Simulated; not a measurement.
# BaAu2: energy and pressure over a range of volumes, part 2 of 2

How stiff is BaAu2, and at what volume does the pressure vanish? The cell is scaled evenly, atoms carried along, and solved with LAPW, PAW and all-electron datasets made for the crystal.

DFT PBEsol; a database cell (COD). «Crystal datasets» are all-electron PAW datasets made for this crystal. The steps go on from the part before.

**9. Volume × 1.01, PAW**

File input.yaml:

```yaml
crystal:
  lattice:
    - [4.8199619706, 0.0, 0.0]
    - [-2.4099809853, 4.1742095119, 0.0]
    - [0.0, 0.0, 4.1326844859]
  atoms:
    - { symbol: Ba, position: [0.0, 0.0, 0.0] }
    - { symbol: Au, position: [0.3333333333, 0.6666666667, 0.5] }
    - { symbol: Au, position: [0.6666666667, 0.3333333333, 0.5] }
kpoints:
  mp_grid: { grid: [9, 9, 9] }
scf:
  occupations: { method: fermi_dirac, width: 0.03 }
hamiltonian:
  xc: pbesol
  pseudopotentials: { kind: paw }
output:
  forces: true
  stress: true
  eigenvalues: true
  efg: { contact_densities: true }
```

Command:

```sh
> dft run input.yaml --threads 1 --pin off --max-ram 4096MiB --backend cpu --events-out ev --progress --plain --runs-dir out
```

Standard output, shortened:

```text
Ba, Au: output.efg is read without spin–orbit coupling, which moves field gradients at and beside such atoms by some per cent and up to a factor of two; PAW files take it under magnetization.noncollinear and magnetization.spin_orbit
[...]
Pseudopotentials: kind: paw
Pseudopotential: Ba, paw, valence charge 10, recommended cutoff 420 eV (normal)
Pseudopotential: Au, paw, valence charge 19, recommended cutoff 420 eV (normal)
Functional definition: PBEsol
[...]
Crystal: 3 atoms, lattice volume = 83.148 Å³
Basis set: ecut = 420 eV, 1609 PW (Γ), exchange–correlation on 72×72×60 points (8 copies of the dense FFT grid, shifted against one another)
Bands: 29, of which v1, the nominal top of the filled ones, is band 24 counted from 1 (23 counted from 0)
Symmetry: 24 space group operations
Space group: P6/mmm (ITA 191), of the structure as read, at distance tolerance 4.4e-5 Å
k-points: 60 of 729
[...]
  atom   1  Ba     0.00000000    -0.00000000     0.00000000
  atom   2  Au     0.00000000    -0.00000000     0.00000000
  atom   3  Au     0.00000000     0.00000000     0.00000000
[...]
--- Stress (GPa, compression-positive) ---
       -1.570775      -0.000000       0.000000
        0.000000      -1.570775       0.000000
        0.000000       0.000000      -0.559519
  P = ⅓ Tr σ = -1.2337 GPa (-12.337 kbar)
--- PAW observables at the nuclei: V_zz in 10²¹ V/m², potentials from the cell's mean, atoms counted from 1 ---
  atom   1  Ba V_zz =    +0.681690   η = 0.0000   by run symmetry: allowed
            electrostatic potential = -9628.140961 V   contact ρ = 2062655.843914 e/Å³
  atom   2  Au V_zz =   +22.808667   η = 0.0000   by run symmetry: allowed
            electrostatic potential = -16453.945860 V   contact ρ = 13062469.698174 e/Å³
  atom   3  Au V_zz =   +22.808667   η = 0.0000   by run symmetry: allowed
            electrostatic potential = -16453.945860 V   contact ρ = 13062469.698174 e/Å³
--- Band table (eV; the first three rows and the last of 60) ---
[...]
```

It took 12 s on 1 thread of Arm Neoverse V1, shared host; peak memory 0.46 GiB.

In short: pressure -1.23 GPa; no gap; Vzz Ba1 0.68 (η = 0.00), Au2 22.81 (η = 0.00) (10²¹ V/m²).

**10. Volume × 1.01, crystal datasets**

input.yaml, as its differences from that of step 9:

```diff
@@ -15,3 +15,3 @@
   xc: pbesol
-  pseudopotentials: { kind: paw }
+  pseudopotentials: { kind: all_electron, datasets: crystal }
 output:
```

Command:

```sh
> dft run input.yaml --threads 1 --pin off --max-ram 4096MiB --backend cpu --events-out ev --progress --plain --runs-dir out
```

Standard output, shortened:

```text
[...]
band count auto-derived: 21 (N_el = 32.0; filled up to band 16; 20 by the electrons, moments and atoms)
Ba, Au: output.efg is read without spin–orbit coupling, which moves field gradients at and beside such atoms by some per cent and up to a factor of two; PAW files take it under magnetization.noncollinear and magnetization.spin_orbit
[...]
[... 4 set-up lines as earlier in the session ...]
[...]
Crystal: 3 atoms, lattice volume = 83.148 Å³
Basis set: ecut = 260 eV, 803 PW (Γ), exchange–correlation on 54×54×48 points (8 copies of the dense FFT grid, shifted against one another)
[...]
       -0.000000       0.000000      -0.563348
  P = ⅓ Tr σ = -1.2350 GPa (-12.350 kbar)
  It holds what live shells' own plane waves past their cutoff add
--- PAW observables at the nuclei: V_zz in 10²¹ V/m², potentials from the cell's mean, atoms counted from 1 ---
  atom   1  Ba V_zz =    +0.661183   η = 0.0000   by run symmetry: allowed
            electrostatic potential = -9625.827591 V   contact ρ = 2062273.352609 e/Å³
  atom   2  Au V_zz =   +23.310459   η = 0.0000   by run symmetry: allowed
            electrostatic potential = -16450.916614 V   contact ρ = 13054447.885340 e/Å³
  atom   3  Au V_zz =   +23.310459   η = 0.0000   by run symmetry: allowed
            electrostatic potential = -16450.916614 V   contact ρ = 13054447.885340 e/Å³
--- Band table (eV; the first three rows and the last of 60) ---
  k-point 0: bands = ["-11.9075", "2.8920", "2.8920", "3.0644", "9.0688", "10.9778", "11.4305", "11.4305", "11.4671", "11.4671", "11.8915", "11.8915", "12.2189", "12.5096", "12.5096", "16.9359", "16.9359", "17.7169", "18.7717"]
[...]
```

It took 23 s on 1 thread of Arm Neoverse V1, shared host; peak memory 0.75 GiB.

Result: pressure -1.24 GPa; no gap; Vzz Ba1 0.66 (η = 0.00), Au2 23.31 (η = 0.00) (10²¹ V/m²).

**11. Volume × 1.04, LAPW**

File input.yaml:

```yaml
crystal:
  lattice:
    - [4.8672195133, 0.0, 0.0]
    - [-2.4336097567, 4.2151357444, 0.0]
    - [0.0, 0.0, 4.1732035843]
  atoms:
    - { symbol: Ba, position: [0.0, 0.0, 0.0] }
    - { symbol: Au, position: [0.3333333333, 0.6666666667, 0.5] }
    - { symbol: Au, position: [0.6666666667, 0.3333333333, 0.5] }
kpoints:
  mp_grid: { grid: [9, 9, 9] }
  band_path:
    path:
      - [0.0, 0.0, 0.0]
      - [0.5, 0.0, 0.0]
      - [0.3333333333, 0.3333333333, 0.0]
      - [0.0, 0.0, 0.0]
      - [0.0, 0.0, 0.5]
      - [0.5, 0.0, 0.5]
      - [0.3333333333, 0.3333333333, 0.5]
      - [0.0, 0.0, 0.5]
      - [0.5, 0.0, 0.5]
    npoints: 5
scf:
  occupations: { method: fermi_dirac, width: 0.03 }
hamiltonian:
  xc: pbesol
  pseudopotentials: { kind: all_electron, lapw: { basis_error: 0.001 } }
output:
  forces: true
  stress: true
  eigenvalues: true
```

Command:

```sh
> dft run input.yaml --threads 1 --pin off --max-ram 4096MiB --backend cpu --events-out ev --progress --plain --runs-dir out
```

Standard output, shortened:

```text
LAPW: plane waves up to 8.316 Å⁻¹, error target 1.0e-3 eV per atom; small_component_spin mean_spin; Ba in spheres of 1.405 Å, 28 of its electrons in bands, Dirac shells []; Au in spheres of 1.405 Å, 43 of its electrons in bands, Dirac shells []
[...]
[... 4 set-up lines as earlier in the session ...]
[...]
Crystal: 3 atoms, lattice volume = 85.617 Å³
Basis set: ecut = 263.4530598702321 eV, 851 PW (Γ), exchange–correlation at level 2
Bands: 69, of which v1, the nominal top of the filled ones, is band 57 counted from 1 (56 counted from 0)
[... 2 set-up lines as earlier in the session ...]
k-points: 60 of 729
[...]
SCF iter   1: F=—  HF=-1255453.692988 eV  |F-HF|=—  |Δ(HF+E_count)|=         —  Δρ=2.46e-2  dr2=8.72e-1  ethr=7.64e-4  ⟨swp⟩=2.0  Hψ=25501  notcnv=0
[...]
SCF iter   8: F=-1255452.738111 eV  HF=-1255452.738111 eV  |F-HF|=1.75e-8  |Δ(HF+E_count)|=   1.73e-7  Δρ=3.57e-6  dr2=1.91e-8  ethr=1.81e-10  ⟨swp⟩=2.4  Hψ=12148  notcnv=0
[...]
NSCF: frozen V_eff on 41 k-points
SCF converged after 8 iterations
Free energy (F): -1255452.738111 eV
[...]
E sigma→0 (E₀):  -1255452.736862 eV
Entropy (-TS):   -0.002499 eV (-0.833 meV/atom)
Fermi energy:    15.301856 eV
[...]
--- Forces (eV/Å), atoms counted from 1 ---
  atom   1  Ba    -0.00000000     0.00000000     0.00000000
  atom   2  Au    -0.00000000     0.00000000     0.00000000
  atom   3  Au     0.00000000    -0.00000000     0.00000000
[...]
--- Stress (GPa, compression-positive) ---
       -3.265271       0.000000       0.000000
       -0.000000      -3.265271       0.000000
        0.000000       0.000000      -1.578684
  P = ⅓ Tr σ = -2.7031 GPa (-27.031 kbar)
--- Band table (eV; the first three rows and the last of 60) ---
[...]
```

It took 1.8 min on 1 thread of Arm Neoverse V1, shared host; peak memory 0.7 GiB.

Read from it: pressure -2.70 GPa; no gap.

**12. Volume × 1.04, PAW**

File input.yaml:

```yaml
crystal:
  lattice:
    - [4.8672195133, 0.0, 0.0]
    - [-2.4336097567, 4.2151357444, 0.0]
    - [0.0, 0.0, 4.1732035843]
  atoms:
    - { symbol: Ba, position: [0.0, 0.0, 0.0] }
    - { symbol: Au, position: [0.3333333333, 0.6666666667, 0.5] }
    - { symbol: Au, position: [0.6666666667, 0.3333333333, 0.5] }
kpoints:
  mp_grid: { grid: [9, 9, 9] }
scf:
  occupations: { method: fermi_dirac, width: 0.03 }
hamiltonian:
  xc: pbesol
  pseudopotentials: { kind: paw }
output:
  forces: true
  stress: true
  eigenvalues: true
  efg: { contact_densities: true }
  write_density: true
  write_potential: true
  elf: true
  volumetric_format: npy
```

Command:

```sh
> dft run input.yaml --threads 1 --pin off --max-ram 4096MiB --backend cpu --events-out ev --progress --plain --runs-dir out
```

Standard output, shortened:

```text
Ba, Au: output.efg is read without spin–orbit coupling, which moves field gradients at and beside such atoms by some per cent and up to a factor of two; PAW files take it under magnetization.noncollinear and magnetization.spin_orbit
[...]
[... 4 set-up lines as earlier in the session ...]
[...]
Crystal: 3 atoms, lattice volume = 85.617 Å³
Basis set: ecut = 420 eV, 1651 PW (Γ), exchange–correlation on 72×72×60 points (8 copies of the dense FFT grid, shifted against one another)
Bands: 29, of which v1, the nominal top of the filled ones, is band 24 counted from 1 (23 counted from 0)
[... 2 set-up lines as earlier in the session ...]
k-points: 60 of 729
[...]
  atom   1  Ba    -0.00000000     0.00000000     0.00000000
  atom   2  Au    -0.00000000    -0.00000000     0.00000000
  atom   3  Au     0.00000000    -0.00000000     0.00000000
[...]
--- Stress (GPa, compression-positive) ---
       -3.264968       0.000000       0.000000
        0.000000      -3.264968       0.000000
        0.000000       0.000000      -1.576280
  P = ⅓ Tr σ = -2.7021 GPa (-27.021 kbar)
--- PAW observables at the nuclei: V_zz in 10²¹ V/m², potentials from the cell's mean, atoms counted from 1 ---
  atom   1  Ba V_zz =    +0.549928   η = 0.0000   by run symmetry: allowed
            electrostatic potential = -9627.476740 V   contact ρ = 2062654.385286 e/Å³
  atom   2  Au V_zz =   +21.739253   η = 0.0000   by run symmetry: allowed
            electrostatic potential = -16453.442900 V   contact ρ = 13062458.670171 e/Å³
  atom   3  Au V_zz =   +21.739253   η = 0.0000   by run symmetry: allowed
            electrostatic potential = -16453.442900 V   contact ρ = 13062458.670171 e/Å³
--- Band table (eV; the first three rows and the last of 60) ---
[...]
```

Wall time 16 s (1 thread of Arm Neoverse V1, shared host); peak memory 0.49 GiB.

This run gives: pressure -2.70 GPa; no gap; Vzz Ba1 0.55 (η = 0.00), Au2 21.74 (η = 0.00) (10²¹ V/m²).

**13. Volume × 1.04, crystal datasets**

input.yaml, as its differences from that of step 12:

```diff
@@ -15,3 +15,3 @@
   xc: pbesol
-  pseudopotentials: { kind: paw }
+  pseudopotentials: { kind: all_electron, datasets: crystal }
 output:
@@ -21,5 +21 @@
   efg: { contact_densities: true }
-  write_density: true
-  write_potential: true
-  elf: true
-  volumetric_format: npy
```

Command:

```sh
> dft run input.yaml --threads 1 --pin off --max-ram 4096MiB --backend cpu --events-out ev --progress --plain --runs-dir out
```

Standard output, shortened:

```text
[...]
band count auto-derived: 21 (N_el = 32.0; filled up to band 16; 20 by the electrons, moments and atoms)
Ba, Au: output.efg is read without spin–orbit coupling, which moves field gradients at and beside such atoms by some per cent and up to a factor of two; PAW files take it under magnetization.noncollinear and magnetization.spin_orbit
[...]
[... 4 set-up lines as earlier in the session ...]
[...]
Crystal: 3 atoms, lattice volume = 85.617 Å³
Basis set: ecut = 260 eV, 827 PW (Γ), exchange–correlation on 54×54×48 points (8 copies of the dense FFT grid, shifted against one another)
[...]
        0.000000       0.000000      -1.579880
  P = ⅓ Tr σ = -2.7013 GPa (-27.013 kbar)
  It holds what live shells' own plane waves past their cutoff add
--- PAW observables at the nuclei: V_zz in 10²¹ V/m², potentials from the cell's mean, atoms counted from 1 ---
  atom   1  Ba V_zz =    +0.537384   η = 0.0000   by run symmetry: allowed
            electrostatic potential = -9625.171866 V   contact ρ = 2062271.893917 e/Å³
  atom   2  Au V_zz =   +22.212800   η = 0.0000   by run symmetry: allowed
            electrostatic potential = -16450.417301 V   contact ρ = 13054436.890441 e/Å³
  atom   3  Au V_zz =   +22.212800   η = 0.0000   by run symmetry: allowed
            electrostatic potential = -16450.417301 V   contact ρ = 13054436.890441 e/Å³
--- Band table (eV; the first three rows and the last of 60) ---
  k-point 0: bands = ["-12.5344", "2.2802", "2.2802", "2.4358", "8.6550", "10.5471", "10.9777", "10.9777", "11.0124", "11.0124", "11.4097", "11.4097", "11.7292", "12.0046", "12.0046", "16.3984", "16.3984", "17.1492", "18.0927"]
[...]
```

Run time: 22 s. Hardware: 1 thread of Arm Neoverse V1, shared host; peak memory 0.72 GiB.

Read from it: pressure -2.70 GPa; no gap; Vzz Ba1 0.54 (η = 0.00), Au2 22.21 (η = 0.00) (10²¹ V/m²).

**14. Fits**

| method | volume (Å³/atom) | F above the lowest (meV/atom) | pressure (GPa) | Vzz Ba1 (10²¹ V/m²) | Vzz Au2 (10²¹ V/m²) |
| --- | --- | --- | --- | --- | --- |
| LAPW | 25.795 | 13.3 | 3.47 | – | – |
| LAPW | 26.893 | 0.0 | 0.54 | – | – |
| LAPW | 27.716 | 1.9 | -1.24 | – | – |
| LAPW | 28.539 | 12.2 | -2.70 | – | – |
| PAW | 25.795 | 13.3 | 3.47 | 1.09 | 25.67 |
| PAW | 26.893 | 0.0 | 0.54 | 0.83 | 23.96 |
| PAW | 27.716 | 1.9 | -1.23 | 0.68 | 22.81 |
| PAW | 28.539 | 12.2 | -2.70 | 0.55 | 21.74 |
| crystal datasets | 25.795 | – | 3.47 | 1.09 | 26.24 |
| crystal datasets | 26.893 | – | 0.54 | 0.82 | 24.50 |
| crystal datasets | 27.716 | – | -1.24 | 0.66 | 23.31 |
| crystal datasets | 28.539 | – | -2.70 | 0.54 | 22.21 |

**15. Outcome**

What follows sums up all 2 parts.

```
                                  quantity           value
                 equilibrium volume (LAPW)  27.126 Å³/atom
                       bulk modulus (LAPW)          61 GPa
            its pressure derivative (LAPW)             5.1
                  equilibrium volume (PAW)  27.126 Å³/atom
                        bulk modulus (PAW)          61 GPa
             its pressure derivative (PAW)             5.1
     equilibrium volume (crystal datasets)  27.126 Å³/atom
           bulk modulus (crystal datasets)          61 GPa
its pressure derivative (crystal datasets)             5.1
```

**Reading.** By LAPW, the pressure vanishes at 27.13 Å³/atom (-1.2 % from the starting cell) and the bulk modulus there is 61 GPa (Birch-Murnaghan, third order). Shape and positions are held, so a fully relaxed modulus can be lower. PAW's volume lies less than 0.01 % and its modulus less than 0.1 % from LAPW's. No thermal or zero-point expansion is included. Spin-orbit coupling is left out, though the cell holds Au; in elements this heavy it can shift bands and gaps by tenths of an eV.
